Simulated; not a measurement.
# BW: relaxation and properties

This session takes BW and sets out to relax cell and atoms, compute bands, density of states and charges and compare with the cell as listed.

Program: an electronic-structure code. Level of theory: DFT PBE, scalar-relativistic, plane waves, PAW. These are calculated values, not measurements.

## 1. Starting point

It takes space group Cmcm (No. 63, orthorhombic). The conventional cell has a = 3.162 Å, b = 8.482 Å, c = 3.095 Å, α = 90.00°, β = 90.00°, γ = 90.00°. B (site symmetry m2m) has 2 B at 1.86 Å and 7 W at 2.32 to 2.50 Å as nearest neighbours. Around W (site symmetry m2m) lie 7 B at 2.32 to 2.50 Å.

Coordinates:

```cif
data_structure
_symmetry_space_group_name_H-M 'P 1'
_symmetry_Int_Tables_number 1
_cell_length_a 4.5262
_cell_length_b 4.5262
_cell_length_c 3.0951
_cell_angle_alpha 90.000
_cell_angle_beta 90.000
_cell_angle_gamma 139.113
_cell_volume 41.50
loop_
_atom_site_label
_atom_site_type_symbol
_atom_site_fract_x
_atom_site_fract_y
_atom_site_fract_z
_atom_site_occupancy
B1 B 0.56102 0.43898 0.25000 1
B2 B 0.43898 0.56102 0.75000 1
W1 W 0.85539 0.14461 0.25000 1
W2 W 0.14461 0.85539 0.75000 1
```

Source of the structure: the Materials Project (structure only).

## 2. Quick check of gap, pressure and forces

input.yaml reads:

```yaml
crystal:
  lattice:
    - [1.58090606, -4.24111568, 0.0]
    - [1.58090606, 4.24111568, 0.0]
    - [0.0, 0.0, 3.0951265]
  atoms:
    - { symbol: B, position: [0.56102184, 0.43897816, 0.25] }
    - { symbol: B, position: [0.43897816, 0.56102184, 0.75] }
    - { symbol: W, position: [0.85538523, 0.14461477, 0.25] }
    - { symbol: W, position: [0.14461477, 0.85538523, 0.75] }
basis:
  ecutwfc: 420
kpoints:
  mp_grid: { grid: [6, 6, 6] }
hamiltonian:
  xc: pbe
scf:
  occupations: { method: gaussian, width: 0.1 }
output:
  forces: true
  stress: true
  eigenvalues: true
```

Command:

```
dft run input.yaml --threads 1 --pin off --max-ram 2560MiB --backend cpu --events-out ev --progress --plain --runs-dir out
```

The log of the run (excerpt; [...] marks lines left out):

```text
[...]
SCF converged after 6 iterations
Free energy (F): -21082.921131 eV
[...]
E sigma→0 (E₀):  -21082.915750 eV
Entropy (-TS):   -0.010761 eV (-2.690 meV/atom)
Fermi energy:    21.778347 eV
[...]
--- Forces (eV/Å), atoms counted from 1 ---
  atom   1  B      0.00000000     0.00321167     0.00000000
  atom   2  B      0.00000000    -0.00321167     0.00000000
  atom   3  W      0.00000000     0.04664541     0.00000000
  atom   4  W      0.00000000    -0.04664541     0.00000000
[...]
--- Stress (GPa, compression-positive) ---
        3.484269       0.000000       0.000000
        0.000000       5.173592       0.000000
        0.000000       0.000000       3.188870
  P = ⅓ Tr σ = 3.9489 GPa (39.489 kbar)
--- Band table (eV; the first three rows and the last of 52) ---
  k-point 0: bands = ["-52.8112", "-52.7058", "-17.5034", "-17.1337", "-17.1238", "-16.9072", "-16.7237", "-16.6993", "7.5437", "12.7471", "16.2441", "16.6951", "17.0479", "17.2041", "18.9476", "20.4628", "21.0296", "21.7564", "22.9267", "22.9467", "23.9968"]
[...]
```

It took 2.5 s on 1 thread of Arm Neoverse V1, shared host; peak memory 0.32 GiB.

From the probe: pressure 3.9 GPa, largest force 0.05 eV/Å, gap on this mesh none (metal). The gap decides the next run's mesh: 14×14×14 points.

## 3. The relaxation

Edit input.yaml of step 2 so:

```diff
@@ -13,3 +13,3 @@
 kpoints:
-  mp_grid: { grid: [6, 6, 6] }
+  mp_grid: { grid: [14, 14, 14] }
 hamiltonian:
@@ -22 +22,6 @@
   eigenvalues: true
+relax:
+  adjacent_minimum: "off"
+  f_tol: 0.005
+  max_steps: 80
+  cell: { stress_tol: 0.05 }
```

Command:

```
dft run input.yaml --threads 1 --pin off --max-ram 2560MiB --backend cpu --events-out ev --progress --plain --runs-dir out
```

The log of the run:

```text
Warning: RAYON_NUM_THREADS=1 ignored (pool sized by the plan → 1); use --threads N
Engine: dft, aarch64-unknown-linux-gnu
Pseudopotentials: kind: paw
Pseudopotential: B, paw, valence charge 3, recommended cutoff 420 eV (normal), B.paw
Pseudopotential: W, paw, valence charge 14, recommended cutoff 420 eV (normal), W.paw
Functional definition: PBE
  parameter kappa = 0.804
  parameter beta = 0.06672455060314922
  exchange = pbe_x(kappa = kappa, mu = beta*pi^2/3)
  correlation = pbe_c(beta = beta)
Crystal: 4 atoms, lattice volume = 41.504 Å³
Basis set: ecut = 420 eV, 813 PW (Γ), exchange–correlation on 64×64×48 points (8 copies of the dense FFT grid, shifted against one another)
Bands: 21, of which v1, the nominal top of the filled ones, is band 17 counted from 1 (16 counted from 0)
Symmetry: 8 space group operations
Space group: Cmcm (ITA 63), of the structure as read, at distance tolerance 3.5e-5 Å
k-points: 456 of 2744
Non-local potential: B, projectors of the file, l = 0: 2, l = 1: 2, l = 2: 1
Non-local potential: W, projectors of the file, l = 0: 3, l = 1: 2, l = 2: 2, l = 3: 1
PAW form: soft (Blöchl's): semilocal exchange-correlation on the pseudo side does not see the compensation charge
PAW one-centre angular grid: B, 110 points (default); XC on 64 Gauss nodes
PAW one-centre angular grid: W, 590 points (default); XC on 64 Gauss nodes
Initial density: superposition of atomic densities (neutral atoms: chi_scale 0, normalization atom), corrected by the library's trained network
Initial wavefunctions: pseudopotential atomic-orbital guess
Functional: x = pbe(κ = 0.804, μ = 0.2195149727645171), c = pbe(β = 0.06672455060314922)
SCF iter   1: F=—  HF=-21082.911978 eV  |F-HF|=—  |Δ(HF+E_count)|=         —  Δρ=4.00e-3  dr2=6.14e-3  ethr=1.77e-3  ⟨swp⟩=5.2  Hψ=44557  notcnv=0
preconditioner: auto → Kerker (q_TF=auto, 2.639 Å⁻¹)  [metal: Δε(μ)=0.007 eV  Ē_g=7.517 eV  σ=0.100 eV  W_gap=0.04  n_scr=12 (ndim 8)  ℏωp=24.5 eV  f_vac=0.000  D(μ)=1.63/eV (n_scr^D=12)]
SCF iter   2: F=—  HF=-21082.911130 eV  |F-HF|=—  |Δ(HF+E_count)|=   8.47e-4  Δρ=2.05e-3  dr2=1.31e-3  ethr=1.80e-5  ⟨swp⟩=1.0  Hψ=13242  notcnv=0
SCF iter   3: F=—  HF=-21082.911026 eV  |F-HF|=—  |Δ(HF+E_count)|=   1.04e-4  Δρ=3.45e-4  dr2=2.76e-5  ethr=3.85e-6  ⟨swp⟩=2.0  Hψ=12992  notcnv=0
SCF iter   4: F=—  HF=-21082.911025 eV  |F-HF|=—  |Δ(HF+E_count)|=   4.65e-7  Δρ=4.40e-5  dr2=4.82e-7  ethr=8.13e-8  ⟨swp⟩=2.4  Hψ=14602  notcnv=0
iter 5 did not close the SCF: its close was put off for the readings that it lacked (scf_convergence_deferred on its scf_iter line)
SCF iter   5: F=-21082.911026 eV  HF=-21082.911026 eV  |F-HF|=9.53e-10  |Δ(HF+E_count)|=   3.70e-8  Δρ=6.67e-6  dr2=1.18e-8  ethr=1.42e-9  ⟨swp⟩=2.2  Hψ=13932  notcnv=0
SCF iter   6: F=-21082.911026 eV  HF=-21082.911026 eV  |F-HF|=2.18e-11  |Δ(HF+E_count)|=  4.26e-10  Δρ=9.77e-7  dr2=2.41e-10  ethr=3.48e-11  ⟨swp⟩=3.1  Hψ=33805  notcnv=0
SCF 1 converged in 6 iterations: F = -21082.911026 eV  dr2 = 2.41e-10
relax step   1: F+E_penalty+E_count = -21082.91102553 eV  Δ(F+E_penalty+E_count) = +0.000e0 eV  max|allowed force component| = 1.665e-2 eV/Å  Δτ_max = 0.0000 Å  P = +3.844 GPa  Ω = 41.504 Å³  (6 SCF iters, dr2 threshold 1.00e-7 eV, accepted)
Crystal: 4 atoms, lattice volume = 42.348 Å³
Basis set: ecut = 420 eV, 825 PW (Γ), exchange–correlation on 64×64×48 points (8 copies of the dense FFT grid, shifted against one another)
Initial density: handed on by an earlier stage of this run
Initial wavefunctions: those handed on with the density
iter 1 solved again at ethr=9.83e-6 eV; its pass at ethr=3.10e-3 eV (dr2=3.34e-3 eV) is discarded
SCF iter   1: F=—  HF=-21082.911834 eV  |F-HF|=—  |Δ(HF+E_count)|=         —  Δρ=2.38e-3  dr2=3.49e-3  ethr=9.83e-6  ⟨swp⟩=1.7  Hψ=53447  notcnv=0
preconditioner: auto → Kerker (q_TF=auto, 2.630 Å⁻¹)  [metal: Δε(μ)=0.016 eV  Ē_g=7.386 eV  σ=0.100 eV  W_gap=0.09  n_scr=12 (ndim 8)  ℏωp=24.2 eV  f_vac=0.000  D(μ)=1.68/eV (n_scr^D=12)]
SCF iter   2: F=—  HF=-21082.911123 eV  |F-HF|=—  |Δ(HF+E_count)|=   7.11e-4  Δρ=1.31e-3  dr2=1.03e-3  ethr=9.83e-6  ⟨swp⟩=1.9  Hψ=12171  notcnv=0
SCF iter   3: F=—  HF=-21082.910825 eV  |F-HF|=—  |Δ(HF+E_count)|=   2.98e-4  Δρ=1.54e-4  dr2=1.17e-5  ethr=3.03e-6  ⟨swp⟩=2.0  Hψ=13591  notcnv=0
SCF iter   4: F=—  HF=-21082.910821 eV  |F-HF|=—  |Δ(HF+E_count)|=   4.73e-6  Δρ=2.41e-5  dr2=2.51e-7  ethr=3.45e-8  ⟨swp⟩=2.0  Hψ=13672  notcnv=0
iter 5 did not close the SCF: its close was put off for the readings that it lacked (scf_convergence_deferred on its scf_iter line)
SCF iter   5: F=-21082.910821 eV  HF=-21082.910821 eV  |F-HF|=1.83e-9  |Δ(HF+E_count)|=   2.85e-8  Δρ=3.69e-6  dr2=4.79e-9  ethr=7.37e-10  ⟨swp⟩=2.1  Hψ=14250  notcnv=0
SCF iter   6: F=-21082.910821 eV  HF=-21082.910821 eV  |F-HF|=3.64e-12  |Δ(HF+E_count)|=  1.93e-10  Δρ=4.80e-7  dr2=5.90e-11  ethr=1.41e-11  ⟨swp⟩=1.5  Hψ=28007  notcnv=0
the search or the solves at the SCF's close seem to have found levels that the self-consistency loop had missed (the run counts 1). By its estimate they hold under 1e-12 electrons; where the run keeps them, the occupations were computed again with them
SCF 2 converged in 6 iterations: F = -21082.910821 eV  dr2 = 5.90e-11
relax step   2: F+E_penalty+E_count = -21082.91082071 eV  Δ(F+E_penalty+E_count) = +2.048e-4 eV  max|allowed force component| = 1.636e-1 eV/Å  Δτ_max = 0.0076 Å  P = -2.879 GPa  Ω = 42.348 Å³  energy of the carried Pulay correction = -8.520e-4 eV  (6 SCF iters, dr2 threshold 4.00e-7 eV, accepted)
Crystal: 4 atoms, lattice volume = 41.965 Å³
iter 1 solved again at ethr=2.05e-6 eV; its pass at ethr=3.10e-3 eV (dr2=6.98e-4 eV) is discarded
SCF iter   1: F=—  HF=-21082.916401 eV  |F-HF|=—  |Δ(HF+E_count)|=         —  Δρ=1.15e-3  dr2=7.16e-4  ethr=2.05e-6  ⟨swp⟩=2.0  Hψ=53427  notcnv=0
preconditioner: auto → Kerker (q_TF=auto, 2.634 Å⁻¹)  [metal: Δε(μ)=0.001 eV  Ē_g=7.459 eV  σ=0.100 eV  W_gap=0.01  n_scr=12 (ndim 8)  ℏωp=24.3 eV  f_vac=0.000  D(μ)=1.66/eV (n_scr^D=12)]
SCF iter   2: F=—  HF=-21082.916250 eV  |F-HF|=—  |Δ(HF+E_count)|=   1.51e-4  Δρ=6.33e-4  dr2=2.21e-4  ethr=2.05e-6  ⟨swp⟩=2.4  Hψ=13109  notcnv=0
SCF iter   3: F=—  HF=-21082.916183 eV  |F-HF|=—  |Δ(HF+E_count)|=   6.77e-5  Δρ=1.11e-4  dr2=1.01e-5  ethr=6.49e-7  ⟨swp⟩=2.0  Hψ=13448  notcnv=0
SCF iter   4: F=-21082.916180 eV  HF=-21082.916180 eV  |F-HF|=7.52e-8  |Δ(HF+E_count)|=   3.07e-6  Δρ=1.79e-5  dr2=1.34e-7  ethr=1.18e-9  ⟨swp⟩=4.6  Hψ=47472  notcnv=0
SCF 3 converged in 4 iterations: F = -21082.916180 eV  dr2 = 1.34e-7
relax step   3: F+E_penalty+E_count = -21082.91617958 eV  Δ(F+E_penalty+E_count) = -5.359e-3 eV  max|allowed force component| = 2.933e-2 eV/Å  Δτ_max = 0.0061 Å  P = +0.014 GPa  Ω = 41.965 Å³  energy of the carried Pulay correction = -4.675e-4 eV  (4 SCF iters, dr2 threshold 4.00e-7 eV, accepted)
Crystal: 4 atoms, lattice volume = 41.963 Å³
iter 1 solved again at ethr=1.99e-7 eV; its pass at ethr=3.10e-3 eV (dr2=6.77e-5 eV) is discarded
SCF iter   1: F=—  HF=-21082.916264 eV  |F-HF|=—  |Δ(HF+E_count)|=         —  Δρ=2.61e-4  dr2=6.80e-5  ethr=1.99e-7  ⟨swp⟩=2.0  Hψ=52544  notcnv=0
preconditioner: auto → Kerker (q_TF=auto, 2.634 Å⁻¹)  [metal: Δε(μ)=0.006 eV  Ē_g=7.454 eV  σ=0.100 eV  W_gap=0.03  n_scr=12 (ndim 8)  ℏωp=24.3 eV  f_vac=0.000  D(μ)=1.66/eV (n_scr^D=12)]
SCF iter   2: F=—  HF=-21082.916253 eV  |F-HF|=—  |Δ(HF+E_count)|=   1.11e-5  Δρ=1.54e-4  dr2=2.33e-5  ethr=1.99e-7  ⟨swp⟩=1.1  Hψ=9882  notcnv=0
SCF iter   3: F=—  HF=-21082.916244 eV  |F-HF|=—  |Δ(HF+E_count)|=   9.07e-6  Δρ=2.74e-5  dr2=9.20e-7  ethr=6.84e-8  ⟨swp⟩=2.0  Hψ=13399  notcnv=0
SCF iter   4: F=-21082.916244 eV  HF=-21082.916244 eV  |F-HF|=2.53e-9  |Δ(HF+E_count)|=   2.70e-7  Δρ=6.41e-6  dr2=9.84e-9  ethr=1.58e-10  ⟨swp⟩=3.7  Hψ=41052  notcnv=0
SCF 4 converged in 4 iterations: F = -21082.916244 eV  dr2 = 9.84e-9
relax step   4: F+E_penalty+E_count = -21082.91624369 eV  Δ(F+E_penalty+E_count) = -6.411e-5 eV  max|allowed force component| = 2.865e-3 eV/Å  Δτ_max = 0.0011 Å  P = +0.007 GPa  Ω = 41.963 Å³  energy of the carried Pulay correction = -4.649e-4 eV  (4 SCF iters, dr2 threshold 5.38e-8 eV, accepted)
iter 1 solved again at ethr=2.33e-9 eV; its pass at ethr=3.10e-3 eV (dr2=7.91e-7 eV) is discarded
SCF iter   1: F=—  HF=-21082.916245 eV  |F-HF|=—  |Δ(HF+E_count)|=         —  Δρ=4.64e-5  dr2=9.17e-7  ethr=2.33e-9  ⟨swp⟩=2.7  Hψ=53290  notcnv=0
SCF iter   2: F=—  HF=-21082.916243 eV  |F-HF|=—  |Δ(HF+E_count)|=   1.71e-6  Δρ=2.57e-5  dr2=2.66e-7  ethr=2.33e-9  ⟨swp⟩=2.2  Hψ=12503  notcnv=0
SCF iter   3: F=-21082.916243 eV  HF=-21082.916243 eV  |F-HF|=3.06e-9  |Δ(HF+E_count)|=   8.72e-8  Δρ=3.71e-6  dr2=5.96e-9  ethr=1.98e-11  ⟨swp⟩=3.9  Hψ=41765  notcnv=0
SCF 5 converged in 3 iterations: F = -21082.916243 eV  dr2 = 5.96e-9
relax step   5: F+E_penalty+E_count = -21082.91624311 eV  Δ(F+E_penalty+E_count) = +5.800e-7 eV  max|allowed force component| = 1.844e-3 eV/Å  Δτ_max = 0.0002 Å  P = -0.012 GPa  Ω = 41.965 Å³  energy of the carried Pulay correction = -4.673e-4 eV  (3 SCF iters, dr2 threshold 6.74e-9 eV, accepted)
Initial wavefunctions: pseudopotential atomic-orbital guess (no wavefunctions were taken with the density)
iter 1 solved again at ethr=3.17e-9 eV; its pass at ethr=3.10e-3 eV (dr2=1.08e-6 eV) is discarded
SCF iter   1: F=—  HF=-21082.916720 eV  |F-HF|=—  |Δ(HF+E_count)|=         —  Δρ=7.78e-5  dr2=1.07e-7  ethr=3.17e-9  ⟨swp⟩=4.0  Hψ=76742  notcnv=0
SCF iter   2: F=—  HF=-21082.916720 eV  |F-HF|=—  |Δ(HF+E_count)|=   6.15e-7  Δρ=4.00e-5  dr2=2.96e-8  ethr=3.15e-10  ⟨swp⟩=1.1  Hψ=9905  notcnv=0
SCF iter   3: F=—  HF=-21082.916721 eV  |F-HF|=—  |Δ(HF+E_count)|=   7.36e-7  Δρ=1.05e-6  dr2=2.30e-10  ethr=8.70e-11  ⟨swp⟩=2.0  Hψ=17361  notcnv=0
SCF iter   4: F=-21082.916721 eV  HF=-21082.916721 eV  |F-HF|=1.46e-11  |Δ(HF+E_count)|=    0.00e0  Δρ=4.13e-7  dr2=3.50e-11  ethr=1.00e-12  ⟨swp⟩=6.0  Hψ=39199  notcnv=0
SCF 6 converged in 4 iterations: F = -21082.916721 eV  dr2 = 3.50e-11
relax step   6: F+E_penalty+E_count = -21082.91672101 eV  Δ(F+E_penalty+E_count) = -4.779e-4 eV  max|allowed force component| = 1.946e-3 eV/Å  Δτ_max = 0.0000 Å  P = -0.004 GPa  Ω = 41.965 Å³  stress off target by 1.85e-2 GPa  SCF on the basis re-selected at this cell (its energy is not comparable with the rows above)  (4 SCF iters)
basis re-selected at this cell: Δ(F+E_penalty+E_count) = -4.779e-4 eV, ΔP = +0.008 GPa vs the last step (what re-selecting the basis moved, of the pressure what is left beyond the Pulay correction that the steps carried, after the strain that the cell walked since its last selection, with what the two solves' SCF thresholds leave and, on support functions, any second-order correction that the steps lacked; it is no measure of the basis error at this ecutwfc). This SCF's stress stands 1.85e-2 GPa from its target on what of the cell is left free (relax.cell.stress_tol is 5.00e-2 GPa) and its largest allowed force component is 1.95e-3 eV/Å (relax.f_tol is 5.00e-3 eV/Å): within both
SCF converged after 4 iterations
Free energy (F): -21082.916721 eV
Harris-Foulkes:  -21082.916721 eV  (|F-HF|=1.46e-11)
Internal energy: -21082.908411 eV  (E = F + TS)
E sigma→0 (E₀):  -21082.912566 eV
Entropy (-TS):   -0.008310 eV (-2.078 meV/atom)
Fermi energy:    21.497110 eV
--- Per-component energies (eV) ---
  E_band       = -132.855915
  E_kinetic    = 1005.032067
  E_local      = -1302.922701  (includes V_loc(G=0)·N_el)
  E_nonlocal   = 22.029519
  E_hartree    = 478.651779
  E_xc         = -601.350816
  E_vxc        = -558.169091  (∫ρ·V_xc dr)
  E_paw        = -17282.541810  (= ΣΔE_a)
  E_vpaw       = -256.129196  (= ΣTr[D̂ρ^β])
  E_aug_tail   = -0.000125  (compensation charges beyond the density's cutoff)
  E_ewald      = -3401.806324
  E_smearing   = -0.008310  (= −TS)
  E_closure    = 0.000000  (closes the sum)
  Σ components = -21082.916721   (vs F -21082.916721, Δ=0.00e0)
--- Forces (eV/Å), atoms counted from 1 ---
  atom   1  B      0.00000000     0.00100751     0.00000000
  atom   2  B      0.00000000    -0.00100751     0.00000000
  atom   3  W      0.00000000    -0.00194577     0.00000000
  atom   4  W      0.00000000     0.00194577     0.00000000
  max |Σ_I F_I| component: 0.00e0 eV/Å
--- Stress (GPa, compression-positive) ---
        0.013959       0.000000       0.000000
        0.000000      -0.007441       0.000000
        0.000000       0.000000      -0.018462
  P = ⅓ Tr σ = -0.0040 GPa (-0.040 kbar)
--- Band table (eV; the first three rows and the last of 456) ---
  k-point 0: bands = ["-53.0940", "-52.9936", "-17.7692", "-17.4047", "-17.3950", "-17.1854", "-17.0102", "-16.9926", "7.3679", "12.5731", "16.0618", "16.4636", "16.8068", "17.0141", "18.7233", "20.1953", "20.7762", "21.4887", "22.6393", "22.6407", "23.7205"]
  k-point 1: bands = ["-53.0921", "-52.9942", "-17.7590", "-17.4063", "-17.4004", "-17.1866", "-17.0301", "-17.0000", "7.4550", "12.6558", "15.8367", "16.5335", "16.7457", "17.1072", "18.6278", "19.9407", "20.7619", "21.5884", "22.5711", "22.6728", "23.6751"]
  k-point 2: bands = ["-53.0868", "-52.9962", "-17.7292", "-17.4370", "-17.3879", "-17.1901", "-17.0859", "-17.0222", "7.7107", "12.8892", "15.2790", "16.5887", "16.7282", "17.3042", "18.3494", "19.3039", "20.7757", "21.8662", "22.5532", "22.7748", "23.6168"]
  k-point 455: bands = ["-53.0317", "-53.0317", "-17.8054", "-17.8054", "-17.2641", "-17.2641", "-17.0439", "-17.0439", "10.9581", "10.9581", "15.5425", "15.5425", "17.5582", "17.5582", "18.2376", "18.2376", "20.3513", "20.3513", "21.5148", "21.5148", "24.0214"]
--- Relaxed structure (5 steps of the walk, 5 accepted, 1 SCFs on fresh bases) ---
  F+E_penalty+E_count = -21082.91672101 eV   max|allowed force component| = 1.946e-3 eV/Å   (the final SCF, on the basis selected at the relaxed cell)
  cell:  # Å, volume = 41.9650 Å³
    - [1.5896848981841774, -4.25472478536324, 0.0]
    - [1.5896848981841774, 4.25472478536324, 0.0]
    - [0.0, 0.0, 3.102232343871446]
  atoms:
    - { symbol: B, position: [0.5609919805907069, 0.4390080194092932, 0.25] }
    - { symbol: B, position: [0.4390080194092932, 0.5609919805907069, 0.7500000000000001] }
    - { symbol: W, position: [0.8554418683790983, 0.1445581316209017, 0.25] }
    - { symbol: W, position: [0.1445581316209017, 0.8554418683790983, 0.7500000000000001] }
```

Wall time 2.1 min (1 thread of Arm Neoverse V1, shared host); peak memory 0.6 GiB.

Relaxation path:

```csv
step,energy from step 1 (eV/cell),largest force component (eV/Å),pressure (GPa),volume (Å³)
1,0.0000,0.0167,3.84,41.50
2,0.0002,0.1636,-2.88,42.35
3,-0.0052,0.0293,0.01,41.97
4,-0.0052,0.0029,0.01,41.96
5,-0.0052,0.0018,-0.01,41.96
6,-0.0057,0.0019,0.00,41.96
```

Step 1 is the start. Step 6 repeats the geometry before it on a plane-wave basis chosen anew for that cell, so its energy need not be comparable with the rows above.

Lengths and angles in the start's conventional setting:

|  | before | after | change |
| --- | --- | --- | --- |
| a (Å) | 3.162 | 3.179 | +0.6 % |
| b (Å) | 8.482 | 8.509 | +0.3 % |
| c (Å) | 3.095 | 3.102 | +0.2 % |
| volume (Å³/atom) | 10.38 | 10.49 | +1.1 % |
| shortest distance (Å) | 1.862 | 1.866 | +0.2 % |
| space group (0.01 Å) | Cmcm | Cmcm | same |

Forces and stress were held to the start's 8 operations: a distortion of lower symmetry was not tested.

[end of part 1 of 2]
